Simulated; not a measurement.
**H6OSi2Zn: a spread of methods and bases**

Aim: run H6OSi2Zn under a spread of inputs, and see what each costs and gives.

Program: an electronic-structure code, Gaussian basis. Level of theory: the settings change from run to run. These are calculated values, not measurements.

### Step 1. The molecule

The geometry comes from an earlier relaxation with PBE0-D4 in a triple-zeta def2 set; it is a stationary point, not always the lowest conformer.

SMILES `O[SiH2][SiH2][ZnH]`, 10 atoms, charge 0, spin multiplicity 1.

Atoms are counted from 1 here; the program's logs count them from 0.

Bond lengths: O1–Si2 1.657 Å, O1–H5 0.957 Å, Si2–Si3 2.345 Å, Si2–H6 1.485 Å, Si2–H7 1.494 Å, Si3–Zn4 2.376 Å, Si3–H8 1.494 Å, Si3–H9 1.496 Å, Zn4–H10 1.557 Å. Angles: Si2–O1–H5 117.6°, O1–Si2–Si3 112.9°, O1–Si2–H6 104.8°, O1–Si2–H7 110.7°, Si3–Si2–H6 111.6°, Si3–Si2–H7 108.2°, H6–Si2–H7 108.5°, Si2–Si3–Zn4 114.1°, Si2–Si3–H8 108.7°, Si2–Si3–H9 106.5°, Zn4–Si3–H8 110.5°, Zn4–Si3–H9 110.0°, H8–Si3–H9 106.7°, Si3–Zn4–H10 178.9°.

### Step 2. rPW86-PBE/6-31G*

Set apart from the defaults: atoms shaken by 0.03 Å, D3(BJ) dispersion, high accuracy, the search for lower states set to full.

in.yaml

```yaml
crystal:
  periodic: [false, false, false]
  atoms:
    - {symbol: O, position_ang: [-1.785318, 1.273630, 0.376395]}
    - {symbol: Si, position_ang: [-0.357167, 1.325785, -0.436154]}
    - {symbol: Si, position_ang: [0.592503, -0.837531, -0.681993]}
    - {symbol: Zn, position_ang: [0.824156, -1.961819, 1.364371]}
    - {symbol: H, position_ang: [-1.785893, 1.112693, 1.295098]}
    - {symbol: H, position_ang: [-0.663927, 1.884849, -1.813325]}
    - {symbol: H, position_ang: [0.661142, 2.205526, 0.224656]}
    - {symbol: H, position_ang: [-0.278913, -1.615751, -1.610649]}
    - {symbol: H, position_ang: [1.878451, -0.666405, -1.338930]}
    - {symbol: H, position_ang: [0.977566, -2.716492, 2.762339]}
basis:
  gaussian: {orbitals: "6-31G*"}
hamiltonian: {xc: {name: rPW86-PBE}, dispersion: d3bj}
accuracy: high
scf: {lower_state_search: full}
output: {forces: true}
```

Command:

```console
$ dft run in.yaml --threads 4 --pin off --events-out ev --progress --plain --max-ram 10444MiB
```

Output:

```text
Functional definition: rPW86-PBE
  name "rPW86-PBE"
  cite "Murray, Lee & Langreth, J. Chem. Theory Comput. 5, 2754 (2009) doi:10.1021/ct900365q"
  cite "Perdew, Burke & Ernzerhof, Phys. Rev. Lett. 77, 3865 (1996) doi:10.1103/PhysRevLett.77.3865"
  parent pbe
  exchange = rpw86_x
  correlation = pbe_c
2101 factors; integrals over basis functions are off by at most 1.0e-8 eV
mean field evaluation 1: about -66342.3811 eV, gradient 7.5e1 eV
mean field evaluation 2: about -66342.3653 eV, gradient 7.5e1 eV
mean field evaluation 4: about -66313.5483 eV, gradient 8.7e1 eV
mean field evaluation 8: about -66351.4032 eV, gradient 2.9e0 eV
mean field evaluation 16: about -66351.4299 eV, gradient 1.4e-3 eV
mean field evaluation 32: about -66350.9979 eV, gradient 2.0e1 eV
mean field -66351.42988250 eV, -2438.3700735674 hartree, gradient 6.8e-8 eV, S^2 0.000000; 2 other end points of the search recorded, 0 dependent functions left out
the calculation of the forces begins
reference -66351.42989884 eV, -2438.3700741678 hartree; 36, 36 occupied and 65, 65 virtual orbitals, 2101 factors
Total energy: -66351.65951616 eV, -2438.3785124486 hartree
Atom 0 at    -1.785318     1.273630     0.376395 Å, force    -1.232661     0.520451    -1.606457 eV/Å
Atom 1 at    -0.357167     1.325785    -0.436154 Å, force     1.144528    -0.349338    -1.057777 eV/Å
Atom 2 at     0.592503    -0.837531    -0.681993 Å, force    -0.730035     0.008048     0.942373 eV/Å
Atom 3 at     0.824156    -1.961819     1.364371 Å, force     0.040721    -0.093846     0.109918 eV/Å
Atom 4 at    -1.785893     1.112693     1.295098 Å, force     0.054119    -0.395702     2.193964 eV/Å
Atom 5 at    -0.663927     1.884849    -1.813325 Å, force    -0.010766    -0.043856     0.377383 eV/Å
Atom 6 at     0.661142     2.205526     0.224656 Å, force     0.043590     0.143441     0.076498 eV/Å
Atom 7 at    -0.278913    -1.615751    -1.610649 Å, force    -0.128112    -0.128386    -0.152369 eV/Å
Atom 8 at     1.878451    -0.666405    -1.338930 Å, force     0.879514     0.089155    -0.449794 eV/Å
Atom 9 at     0.977566    -2.716492     2.762339 Å, force    -0.060899     0.250033    -0.433739 eV/Å
Dipole moment:     0.083951    -0.012892     0.239396 e Å
```

Wall time 15 s (4 threads of Arm Neoverse V1, shared host).

Largest force 2.230 eV/Å, dipole 1.22 D.

### Step 3. CAM-B3LYP/6-31G*

Set apart from the defaults: D3(BJ) dispersion, relativity set to none.

in.yaml

```yaml
crystal:
  periodic: [false, false, false]
  atoms:
    - {symbol: O, position_ang: [-1.794630, 1.312657, 0.338425]}
    - {symbol: Si, position_ang: [-0.353084, 1.306082, -0.478441]}
    - {symbol: Si, position_ang: [0.569406, -0.840008, -0.685951]}
    - {symbol: Zn, position_ang: [0.838412, -1.983601, 1.379695]}
    - {symbol: H, position_ang: [-1.777497, 1.093595, 1.270342]}
    - {symbol: H, position_ang: [-0.664341, 1.898750, -1.803760]}
    - {symbol: H, position_ang: [0.647293, 2.179113, 0.207363]}
    - {symbol: H, position_ang: [-0.280970, -1.639208, -1.618787]}
    - {symbol: H, position_ang: [1.897283, -0.668977, -1.352930]}
    - {symbol: H, position_ang: [1.001229, -2.709503, 2.747045]}
basis:
  gaussian: {orbitals: "6-31G*"}
hamiltonian: {xc: {name: CAM-B3LYP}, dispersion: d3bj, pseudopotentials: {relativity: none}}
output: {forces: true}
```

The command is unchanged.

Output:

```text
Functional definition: CAM-B3LYP
  name "CAM-B3LYP"
  cite "Yanai, Tew & Handy, Chem. Phys. Lett. 393, 51 (2004) doi:10.1016/j.cplett.2004.06.011"
  cite "Iikura, Tsuneda, Yanai & Hirao, J. Chem. Phys. 115, 3540 (2001) doi:10.1063/1.1383587"
  cite "Becke, Phys. Rev. A 38, 3098 (1988) doi:10.1103/PhysRevA.38.3098"
  cite "Lee, Yang & Parr, Phys. Rev. B 37, 785 (1988) doi:10.1103/PhysRevB.37.785"
  cite "Vosko, Wilk & Nusair, Can. J. Phys. 58, 1200 (1980) doi:10.1139/p80-159"
  parameter alpha = 0.19
  parameter beta = 0.46
  parameter omega = 0.33/bohr
  parameter ac = 0.81
  # Exact exchange under (alpha + beta erf(omega r))/r, Becke's under what is left of 1/r.
  exchange = (1 - alpha - beta)*b88_x + beta*b88_x_sr(omega) + alpha*exact_x + beta*exact_x_lr(omega)
  correlation = (1 - ac)*vwn5_c + ac*lyp_c
972 factors; integrals over basis functions are off by at most 1.1e-3 eV
299 factors; integrals over basis functions are off by at most 3.2e-5 eV
mean field evaluation 1: about -66308.1687 eV, gradient 5.0e1 eV
mean field evaluation 2: about -66305.5500 eV, gradient 6.6e1 eV
mean field evaluation 4: about -66312.2816 eV, gradient 1.7e0 eV
mean field evaluation 8: about -66312.4192 eV, gradient 1.3e-1 eV
mean field evaluation 16: about -66312.4193 eV, gradient 7.3e-5 eV
mean field -66312.41926132 eV, -2436.9364596814 hartree, gradient 7.3e-5 eV, S^2 0.000000; 0 other end points of the search recorded, 0 dependent functions left out
the calculation of the forces begins
reference -66312.41940898 eV, -2436.9364651078 hartree; 36, 36 occupied and 65, 65 virtual orbitals, 972 factors
Total energy: -66312.62997082 eV, -2436.9442031128 hartree
Atom 0 at    -1.794630     1.312657     0.338425 Å, force    -0.324869     0.088991    -0.172459 eV/Å
Atom 1 at    -0.353084     1.306082    -0.478441 Å, force     0.324266    -0.076966    -0.188286 eV/Å
Atom 2 at     0.569406    -0.840008    -0.685951 Å, force     0.052803    -0.209365     0.471848 eV/Å
Atom 3 at     0.838412    -1.983601     1.379695 Å, force    -0.046633     0.180961    -0.292732 eV/Å
Atom 4 at    -1.777497     1.093595     1.270342 Å, force     0.003084    -0.077120     0.346721 eV/Å
Atom 5 at    -0.664341     1.898750    -1.803760 Å, force     0.020526    -0.026882     0.041659 eV/Å
Atom 6 at     0.647293     2.179113     0.207363 Å, force     0.002790    -0.005031    -0.020318 eV/Å
Atom 7 at    -0.280970    -1.639208    -1.618787 Å, force     0.028807     0.027340     0.017305 eV/Å
Atom 8 at     1.897283    -0.668977    -1.352930 Å, force    -0.036673    -0.006588     0.005973 eV/Å
Atom 9 at     1.001229    -2.709503     2.747045 Å, force    -0.024101     0.104659    -0.209713 eV/Å
Dipole moment:     0.146541    -0.120579     0.261262 e Å
```

Run time: 2.3 s. Hardware: 4 threads of Arm Neoverse V1, shared host.

Largest force 0.519 eV/Å, dipole 1.55 D.

### Step 4. B2PLYP/6-31G*

This run has a grid of angular degree 47.

Edit in.yaml of step 3 so:

```diff
@@ -14,4 +14,3 @@
 basis:
-  gaussian: {orbitals: "6-31G*"}
-hamiltonian: {xc: {name: CAM-B3LYP}, dispersion: d3bj, pseudopotentials: {relativity: none}}
-output: {forces: true}
+  gaussian: {orbitals: "6-31G*", final_grid: {core_spheres: 20, valence_spheres: 16, degree: 47}}
+hamiltonian: {xc: {name: B2PLYP}}
```

Same command.

Output:

```text
Functional definition: B2PLYP
  name "B2PLYP"
  cite "Grimme, J. Chem. Phys. 124, 034108 (2006) doi:10.1063/1.2148954"
  cite "Becke, Phys. Rev. A 38, 3098 (1988) doi:10.1103/PhysRevA.38.3098"
  cite "Lee, Yang & Parr, Phys. Rev. B 37, 785 (1988) doi:10.1103/PhysRevB.37.785"
  parameter a = 0.53
  parameter c = 0.27
  exchange = (1 - a)*b88_x + a*exact_x
  correlation = (1 - c)*lyp_c + c*(mp2_os + mp2_ss)
972 factors; integrals over basis functions are off by at most 1.1e-3 eV
mean field evaluation 1: about -66282.4430 eV, gradient 4.3e1 eV
mean field evaluation 2: about -66282.4716 eV, gradient 4.3e1 eV
mean field evaluation 4: about -66285.7278 eV, gradient 2.7e0 eV
mean field evaluation 8: about -66285.7496 eV, gradient 1.0e-1 eV
mean field evaluation 16: about -66285.7496 eV, gradient 4.3e-6 eV
mean field -66285.74964957 eV, -2435.9563695268 hartree, gradient 4.3e-6 eV, S^2 0.000000; 0 other end points of the search recorded, 0 dependent functions left out
16 core orbitals not correlated, not the lowest: weight in the atoms' cores, before any rotation towards them, 1.000 or more for the frozen orbitals, at most 0.000 for the correlated occupied ones
reference -66285.74984026 eV, -2435.9563765345 hartree; 20, 20 occupied and 65, 65 virtual orbitals, 972 factors
second order -21.87889495 eV of doubles, -0.00000000 eV of singles
Total energy: -66291.65714189 eV, -2436.1734658655 hartree
```

Wall time 3.3 s (4 threads of Arm Neoverse V1, shared host).

### Step 5. RPA/6-31G*

Set apart from the defaults: density fitting with def2-universal-jkfit.

Edit in.yaml of step 4 so:

```diff
@@ -14,3 +14,4 @@
 basis:
-  gaussian: {orbitals: "6-31G*", final_grid: {core_spheres: 20, valence_spheres: 16, degree: 47}}
-hamiltonian: {xc: {name: B2PLYP}}
+  gaussian: {orbitals: "6-31G*", fitting: {mean_field: def2-universal-jkfit}}
+hamiltonian: {xc: {name: HF}}
+correlation: {method: rpa}
```

Launched as before.

Output:

```text
Functional definition: HF
  name "HF"
  cite "Fock, Z. Phys. 61, 126 (1930) doi:10.1007/BF01340294"
  parent pbe
  exchange = exact_x
  correlation = 0
705 factors; integrals over basis functions are off by at most 2.7e-1 eV
mean field evaluation 1: about -66221.0699 eV, gradient 3.4e1 eV
mean field evaluation 2: about -66223.0807 eV, gradient 2.0e1 eV
mean field evaluation 4: about -66223.8432 eV, gradient 6.8e-1 eV
mean field evaluation 8: about -66223.8460 eV, gradient 1.8e-6 eV
mean field -66223.84600697 eV, -2433.6814526211 hartree, gradient 1.8e-6 eV, S^2 0.000000; 0 other end points of the search recorded, 0 dependent functions left out
16 core orbitals not correlated, not the lowest: weight in the atoms' cores, before any rotation towards them, 1.000 or more for the frozen orbitals, at most 0.000 for the correlated occupied ones
reference -66223.84600697 eV, -2433.6814526211 hartree; 20, 20 occupied and 65, 65 virtual orbitals, 705 factors
Total energy: -66242.96609024 eV, -2434.3841027213 hartree
```

It took 0.65 s on 4 threads of Arm Neoverse V1, shared host.

### Step 6. revPBE/ANO-RCC-VTZP

Options: a point charge of 1.00 e beside it, D4 dispersion.

Edit in.yaml of step 5 so:

```diff
@@ -14,4 +14,3 @@
 basis:
-  gaussian: {orbitals: "6-31G*", fitting: {mean_field: def2-universal-jkfit}}
-hamiltonian: {xc: {name: HF}}
-correlation: {method: rpa}
+  gaussian: {orbitals: ANO-RCC-VTZP, point_charges: [{charge: 1.00, position_ang: [6.273, -0.046, -0.465]}]}
+hamiltonian: {xc: {name: revPBE}, dispersion: d4}
```

Launched as before.

Output:

```text
Functional definition: revPBE
  name "revPBE"
  cite "Zhang & Yang, Phys. Rev. Lett. 80, 890 (1998) doi:10.1103/PhysRevLett.80.890"
  cite "Perdew, Burke & Ernzerhof, Phys. Rev. Lett. 77, 3865 (1996) doi:10.1103/PhysRevLett.77.3865"
  parameter kappa = 1.245
  parameter beta = 0.06672455060314922
  exchange = pbe_x(kappa = kappa, mu = beta*pi^2/3)
  correlation = pbe_c(beta = beta)
1794 factors; their error is unknown
mean field evaluation 1: about -66790.1418 eV, gradient 8.6e1 eV
mean field evaluation 2: about -66587.8920 eV, gradient 2.4e2 eV
mean field evaluation 4: about -66799.6267 eV, gradient 1.8e1 eV
mean field evaluation 8: about -66800.6189 eV, gradient 3.3e-1 eV
mean field evaluation 16: about -66800.5740 eV, gradient 6.5e-4 eV
mean field -66800.57396598 eV, -2454.8758141946 hartree, gradient 5.9e-5 eV, S^2 0.000000; 0 other end points of the search recorded, 0 dependent functions left out
reference -66800.57406587 eV, -2454.8758178653 hartree; 36, 36 occupied and 205, 205 virtual orbitals, 1794 factors
Total energy: -66801.15755137 eV, -2454.8972605620 hartree
Relativity: scalar
```

It took 6.5 s on 4 threads of Arm Neoverse V1, shared host.

[end of part 1 of 2]
